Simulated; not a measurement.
# Ti: energies, forces and stress near the listed structure

Aim: see how energy, forces, stress and gap of Ti answer to moves of single atoms, further strains and shifts, swapped elements, distortions that keep the symmetry. Nothing is relaxed unless a step says so.

Program: an electronic-structure code. Level of theory: DFT PBE, scalar-relativistic, plane waves, PAW. These are calculated values, not measurements.

### Step 1. Starting point

Symmetry: P6/mmm, No. 191, hexagonal system. The conventional cell has a = 4.567 Å, b = 4.567 Å, c = 2.826 Å, α = 90.00°, β = 90.00°, γ = 120.00°. Ti (site symmetry 6/mmm) is surrounded by 14 Ti at 2.83 to 2.99 Å. Around Ti (site symmetry -6m2) lie 11 Ti at 2.64 to 2.99 Å.

Structure file:

```
CELL_PARAMETERS angstrom
4.56737 0.00000 0.00000
-2.28369 3.95546 0.00000
0.00000 0.00000 2.82624
ATOMIC_POSITIONS crystal
Ti 0.00000 0.00000 0.00000
Ti 0.33333 0.66667 0.50000
Ti 0.66667 0.33333 0.50000
```

The structure comes from the Materials Project (structure only).

### Step 2. A single atom displaced

Against the listed cell: atom 1 (Ti) moved by 0.23 Å.

File input.yaml:

```yaml
crystal:
  lattice:
    - [4.5673748306, 0.0, 0.0]
    - [-2.2836874153, 3.9554626319, 0.0]
    - [0.0, 0.0, 2.82624427]
  atoms:
    - { symbol: Ti, position: [0.0235046882, 0.0219139979, -0.0706131463] }
    - { symbol: Ti, position: [0.33333333, 0.66666667, 0.5] }
    - { symbol: Ti, position: [0.66666667, 0.33333333, 0.5] }
basis:
  ecutwfc: 420
kpoints:
  mp_grid: { grid: [9, 9, 14] }
hamiltonian:
  xc: pbe
scf:
  occupations: { method: gaussian, width: 0.1 }
output:
  forces: true
  stress: true
  eigenvalues: true
```

Run with:

```bash
$ dft run input.yaml --threads 1 --pin off --max-ram 1331MiB --backend cpu --events-out ev --progress --plain --runs-dir out
```

What it wrote, shortened:

```text
Warning: RAYON_NUM_THREADS=1 ignored (pool sized by the plan → 1); use --threads N
[...]
Pseudopotentials: kind: paw
Pseudopotential: Ti, paw, valence charge 12, recommended cutoff 420 eV (normal), Ti.paw
Functional definition: PBE
[...]
Crystal: 3 atoms, lattice volume = 51.059 Å³
Basis set: ecut = 420 eV, 975 PW (Γ), exchange–correlation on 64×64×40 points (8 copies of the dense FFT grid, shifted against one another)
Bands: 22, of which v1, the nominal top of the filled ones, is band 18 counted from 1 (17 counted from 0)
Symmetry: 1 space group operations
Space group: P1 (ITA 1), of the structure as read, at distance tolerance 3.7e-5 Å
k-points: 568 of 1134 (time reversal used)
[...]
SCF iter   1: F=—  HF=-7498.903481 eV  |F-HF|=—  |Δ(HF+E_count)|=         —  Δρ=9.83e-3  dr2=6.16e-2  ethr=1.77e-3  ⟨swp⟩=3.9  Hψ=41682  notcnv=0
[...]
SCF iter   7: F=-7498.893137 eV  HF=-7498.893137 eV  |F-HF|=1.09e-8  |Δ(HF+E_count)|=   2.70e-8  Δρ=5.87e-6  dr2=2.07e-8  ethr=2.78e-10  ⟨swp⟩=4.5  Hψ=41749  notcnv=0
[...]
SCF converged after 7 iterations
Free energy (F): -7498.893137 eV
[...]
E sigma→0 (E₀):  -7498.886187 eV
Entropy (-TS):   -0.013901 eV (-4.634 meV/atom)
Fermi energy:    13.555256 eV
[...]
--- Forces (eV/Å), atoms counted from 1 ---
  atom   1  Ti    -0.20196503    -0.30563390     1.11484726
  atom   2  Ti     0.06636623     0.16718484    -0.55702765
  atom   3  Ti     0.13560687     0.13846136    -0.55784517
[...]
--- Stress (GPa, compression-positive) ---
        1.844767       0.195102      -0.529782
        0.195102       2.008054      -0.801322
       -0.529782      -0.801323       1.057410
  P = ⅓ Tr σ = 1.6367 GPa (16.367 kbar)
--- Band table (eV; the first three rows and the last of 568) ---
  k-point 0: bands = ["-43.2210", "-42.9773", "-42.8134", "-19.5776", "-19.5749", "-19.4565", "-19.4553", "-19.1674", "-18.9838", "-18.9004", "-18.8583", "-18.8559", "7.5006", "11.6837", "12.8363", "12.8454", "12.9734", "12.9762", "13.5800", "14.1787", "14.8283", "14.8570"]
[...]
```

Wall time 2.4 min (1 thread of an x86-64 CPU, shared host); peak memory 0.84 GiB.

Sizes of the forces (eV/Å): Ti1 1.17, Ti2 0.59, Ti3 0.59.

### Step 3. A distortion that keeps the symmetry

Against the listed cell: strain xx, yy, zz, yz, xz, xy = +4.4, +4.4, +5.9, +0.0, +0.0, +0.0 %.

File input.yaml:

```yaml
crystal:
  lattice:
    - [4.7674258482, 0.0, 0.0]
    - [-2.3837129241, 4.1287118952, 0.0]
    - [0.0, 0.0, 2.9924274331]
  atoms:
    - { symbol: Ti, position: [0.0, 0.0, 0.0] }
    - { symbol: Ti, position: [0.33333333, 0.66666667, 0.5] }
    - { symbol: Ti, position: [0.66666667, 0.33333333, 0.5] }
basis:
  ecutwfc: 420
kpoints:
  mp_grid: { grid: [12, 12, 14] }
hamiltonian:
  xc: pbe
scf:
  occupations: { method: gaussian, width: 0.1 }
output:
  forces: true
  stress: true
  eigenvalues: true
```

Run with:

```bash
$ dft run input.yaml --threads 1 --pin off --max-ram 1331MiB --backend cpu --events-out ev --progress --plain --runs-dir out
```

What it wrote, shortened:

```text
Warning: RAYON_NUM_THREADS=1 ignored (pool sized by the plan → 1); use --threads N
[...]
[... 3 set-up lines as earlier in the session ...]
[...]
Crystal: 3 atoms, lattice volume = 58.901 Å³
Basis set: ecut = 420 eV, 1133 PW (Γ), exchange–correlation on 64×64×48 points (8 copies of the dense FFT grid, shifted against one another)
Bands: 22, of which v1, the nominal top of the filled ones, is band 18 counted from 1 (17 counted from 0)
Symmetry: 24 space group operations
Space group: P6/mmm (ITA 191), of the structure as read, at distance tolerance 3.9e-5 Å
k-points: 152 of 2016
[...]
SCF iter   1: F=—  HF=-7498.720879 eV  |F-HF|=—  |Δ(HF+E_count)|=         —  Δρ=1.07e-2  dr2=1.07e-1  ethr=1.77e-3  ⟨swp⟩=3.9  Hψ=11137  notcnv=0
[...]
SCF iter   7: F=-7498.710623 eV  HF=-7498.710623 eV  |F-HF|=1.98e-9  |Δ(HF+E_count)|=   6.60e-9  Δρ=2.47e-6  dr2=3.37e-9  ethr=2.78e-10  ⟨swp⟩=4.4  Hψ=10850  notcnv=0
[...]
SCF converged after 7 iterations
Free energy (F): -7498.710623 eV
[...]
E sigma→0 (E₀):  -7498.703126 eV
Entropy (-TS):   -0.014992 eV (-4.997 meV/atom)
Fermi energy:    11.447622 eV
[...]
--- Forces (eV/Å), atoms counted from 1 ---
  atom   1  Ti     0.00000000     0.00000000     0.00000000
  atom   2  Ti    -0.00000000     0.00000000     0.00000000
  atom   3  Ti     0.00000000    -0.00000000     0.00000000
[...]
--- Stress (GPa, compression-positive) ---
      -10.963879       0.000000       0.000000
        0.000000     -10.963879       0.000000
        0.000000       0.000000     -13.643058
  P = ⅓ Tr σ = -11.8569 GPa (-118.569 kbar)
--- Band table (eV; the first three rows and the last of 152) ---
  k-point 0: bands = ["-45.6879", "-45.3983", "-45.2898", "-21.9698", "-21.9698", "-21.7803", "-21.7803", "-21.6881", "-21.5113", "-21.4465", "-21.3816", "-21.3816", "5.6743", "9.8285", "10.7931", "10.7931", "10.9007", "10.9007", "11.4631", "12.1072", "12.5754", "12.5754"]
[...]
```

Wall time 28 s (1 thread of an x86-64 CPU, shared host); peak memory 0.45 GiB.

### Step 4. Substitution of an element, cell strained: Ti → Cu, first probe

The change: Cu takes all sites of Ti, and lengths are scaled by 0.895 as a first guess of the size; strain xx, yy, zz, yz, xz, xy = -5.1, -5.1, +3.9, +0.0, +0.0, +0.0 %.

File input.yaml:

```yaml
crystal:
  lattice:
    - [3.8811212815, 0.0, 0.0]
    - [-1.9405606407, 3.3611496249, 0.0]
    - [0.0, 0.0, 2.6292516529]
  atoms:
    - { symbol: Cu, position: [0.0, 0.0, 0.0] }
    - { symbol: Cu, position: [0.33333333, 0.66666667, 0.5] }
    - { symbol: Cu, position: [0.66666667, 0.33333333, 0.5] }
basis:
  ecutwfc: 420
kpoints:
  mp_grid: { grid: [6, 6, 6] }
hamiltonian:
  xc: pbe
scf:
  occupations: { method: gaussian, width: 0.1 }
output:
  forces: true
  stress: true
  eigenvalues: true
```

Run with:

```bash
$ dft run input.yaml --threads 1 --pin off --max-ram 1331MiB --backend cpu --events-out ev --progress --plain --runs-dir out
```

What it wrote, shortened:

```text
[...]
SCF converged after 7 iterations
Free energy (F): -19874.931020 eV
[...]
E sigma→0 (E₀):  -19874.927744 eV
Entropy (-TS):   -0.006551 eV (-2.184 meV/atom)
Fermi energy:    17.510495 eV
[...]
--- Forces (eV/Å), atoms counted from 1 ---
  atom   1  Cu    -0.00000000     0.00000000     0.00000000
  atom   2  Cu     0.00000000     0.00000000     0.00000000
  atom   3  Cu     0.00000000    -0.00000000     0.00000000
[...]
--- Stress (GPa, compression-positive) ---
       19.702636       0.000000      -0.000000
       -0.000000      19.702636      -0.000000
       -0.000000      -0.000000       1.007047
  P = ⅓ Tr σ = 13.4708 GPa (134.708 kbar)
--- Band table (eV; the first three rows and the last of 28) ---
[...]
```

It took 9.8 s on 1 thread of an x86-64 CPU, shared host; peak memory 0.33 GiB.

### Step 5. Substitution of an element, cell strained: Ti → Cu

Changes to input.yaml since step 4:

```diff
@@ -12,3 +12,3 @@
 kpoints:
-  mp_grid: { grid: [6, 6, 6] }
+  mp_grid: { grid: [12, 12, 16] }
 hamiltonian:
```

Run with:

```bash
$ dft run input.yaml --threads 1 --pin off --max-ram 1331MiB --backend cpu --events-out ev --progress --plain --runs-dir out
```

What it wrote, shortened:

```text
Warning: RAYON_NUM_THREADS=1 ignored (pool sized by the plan → 1); use --threads N
[...]
[... 1 set-up line as earlier in the session ...]
Pseudopotential: Cu, paw, valence charge 19, recommended cutoff 420 eV (normal), Cu.paw
[... 1 set-up line as earlier in the session ...]
[...]
Crystal: 3 atoms, lattice volume = 34.299 Å³
Basis set: ecut = 420 eV, 681 PW (Γ), exchange–correlation on 54×54×36 points (8 copies of the dense FFT grid, shifted against one another)
Bands: 35, of which v1, the nominal top of the filled ones, is band 29 counted from 1 (28 counted from 0)
[... 1 set-up line as earlier in the session ...]
Space group: P6/mmm (ITA 191), of the structure as read, at distance tolerance 3.2e-5 Å
k-points: 171 of 2304
[...]
SCF iter   1: F=—  HF=-19874.981116 eV  |F-HF|=—  |Δ(HF+E_count)|=         —  Δρ=2.49e-3  dr2=1.34e-3  ethr=1.77e-3  ⟨swp⟩=5.3  Hψ=19964  notcnv=0  defer=74
[...]
SCF iter   6: F=-19874.981404 eV  HF=-19874.981404 eV  |F-HF|=5.53e-9  |Δ(HF+E_count)|=   4.01e-8  Δρ=4.24e-6  dr2=3.11e-9  ethr=1.49e-10  ⟨swp⟩=6.3  Hψ=25126  notcnv=0
[...]
SCF converged after 6 iterations
Free energy (F): -19874.981404 eV
[...]
E sigma→0 (E₀):  -19874.978751 eV
Entropy (-TS):   -0.005306 eV (-1.769 meV/atom)
Fermi energy:    17.463597 eV
[...]
--- Forces (eV/Å), atoms counted from 1 ---
  atom   1  Cu    -0.00000000    -0.00000000     0.00000000
  atom   2  Cu    -0.00000000     0.00000000     0.00000000
  atom   3  Cu     0.00000000    -0.00000000     0.00000000
[...]
--- Stress (GPa, compression-positive) ---
       21.544175       0.000000      -0.000000
       -0.000000      21.544175      -0.000000
       -0.000000      -0.000000      -2.875230
  P = ⅓ Tr σ = 13.4044 GPa (134.044 kbar)
--- Band table (eV; the first three rows and the last of 171) ---
[...]
```

Wall time 31 s (1 thread of an x86-64 CPU, shared host); peak memory 0.44 GiB.

### Step 6. A distortion of lower symmetry

What differs from the listed cell: strain xx, yy, zz, yz, xz, xy = -1.0, -1.0, -2.5, +0.0, +0.0, +0.0 %; atoms moved by 0.03 Å root mean square, at most 0.04 Å.

File input.yaml:

```yaml
crystal:
  lattice:
    - [4.5208332811, 0.0, 0.0]
    - [-2.2604166405, 3.9151564677, 0.0]
    - [0.0, 0.0, 2.7550511768]
  atoms:
    - { symbol: Ti, position: [0.0, 0.0, 0.0] }
    - { symbol: Ti, position: [0.33333333, 0.66666667, 0.4869995858] }
    - { symbol: Ti, position: [0.66666667, 0.33333333, 0.5130004142] }
basis:
  ecutwfc: 420
kpoints:
  mp_grid: { grid: [9, 9, 14] }
hamiltonian:
  xc: pbe
scf:
  occupations: { method: gaussian, width: 0.1 }
output:
  forces: true
  stress: true
  eigenvalues: true
  populations: true
```

Run with:

```bash
$ dft run input.yaml --threads 1 --pin off --max-ram 1331MiB --backend cpu --events-out ev --progress --plain --runs-dir out
```

What it wrote, shortened:

```text
Warning: RAYON_NUM_THREADS=1 ignored (pool sized by the plan → 1); use --threads N
[...]
[... 3 set-up lines as earlier in the session ...]
[...]
Crystal: 3 atoms, lattice volume = 48.764 Å³
Basis set: ecut = 420 eV, 939 PW (Γ), exchange–correlation on 64×64×40 points (8 copies of the dense FFT grid, shifted against one another)
Bands: 22, of which v1, the nominal top of the filled ones, is band 18 counted from 1 (17 counted from 0)
Symmetry: 12 space group operations
Space group: P-3m1 (ITA 164), of the structure as read, at distance tolerance 3.7e-5 Å
k-points: 138 of 1134
[...]
SCF iter   1: F=—  HF=-7498.972225 eV  |F-HF|=—  |Δ(HF+E_count)|=         —  Δρ=1.06e-2  dr2=6.66e-2  ethr=1.77e-3  ⟨swp⟩=4.0  Hψ=10299  notcnv=0
[...]
SCF iter   7: F=-7498.959912 eV  HF=-7498.959912 eV  |F-HF|=8.09e-9  |Δ(HF+E_count)|=   6.71e-8  Δρ=3.32e-6  dr2=9.53e-9  ethr=2.78e-10  ⟨swp⟩=4.2  Hψ=9996  notcnv=0
[...]
SCF converged after 7 iterations
Free energy (F): -7498.959912 eV
[...]
E sigma→0 (E₀):  -7498.952924 eV
Entropy (-TS):   -0.013975 eV (-4.658 meV/atom)
Fermi energy:    14.308385 eV
[...]
--- Forces (eV/Å), atoms counted from 1 ---
  atom   1  Ti     0.00000000     0.00000000     0.00000000
  atom   2  Ti     0.00000000     0.00000000     0.13952373
  atom   3  Ti    -0.00000000    -0.00000000    -0.13952373
[...]
--- Stress (GPa, compression-positive) ---
        5.511518      -0.000000       0.000000
       -0.000000       5.511518      -0.000000
        0.000000      -0.000000       9.107431
  P = ⅓ Tr σ = 6.7102 GPa (67.102 kbar)
--- Band table (eV; the first three rows and the last of 138) ---
[... band rows left out ...]
[...]
--- Löwdin populations: 3 sites ---
  site symbol       q [e]
     0     Ti     11.7472
     1     Ti     11.9331
     2     Ti     11.9331
  spilling = 0.010740 (of n_electrons = 36.000000)
```

Run time: 26 s. Hardware: 1 thread of an x86-64 CPU, shared host; peak memory 0.41 GiB.

By site:

```
atom  Löwdin electrons
 Ti1             11.75
 Ti2             11.93
 Ti3             11.93
```

The Löwdin counts miss 0.39 of the 36 electrons, which the atomic orbitals do not span, so they are no charges.

### Step 7. Results

```
step                                                case  energy (meV/atom)  pressure (GPa)  largest force (eV/Å)  gap on the mesh (eV)
   2                             a single atom displaced               +0.0             1.6                  1.17                  0.00
   3                a distortion that keeps the symmetry             +61.0*           -11.9                  0.00                  0.00
   5  substitution of an element, cell strained: Ti → Cu                n/a            13.4                  0.00                  0.00
   6                      a distortion of lower symmetry              -22.2             6.7                  0.14                  0.00
```

Energies are counted from step 2, with the smearing taken to zero; a star marks another k mesh, which can shift energies by itself, so starred rows don't rank against the others. Other atoms or functionals have another zero of energy (n/a). A gap of 0.00 means none on the mesh at this level.

In words: Among the distorted cells of the listed formula and level the largest force, 1.17 eV/Å, acts on Ti1 in step 2. The distorted cells of the listed formula and level show no gap on the mesh.
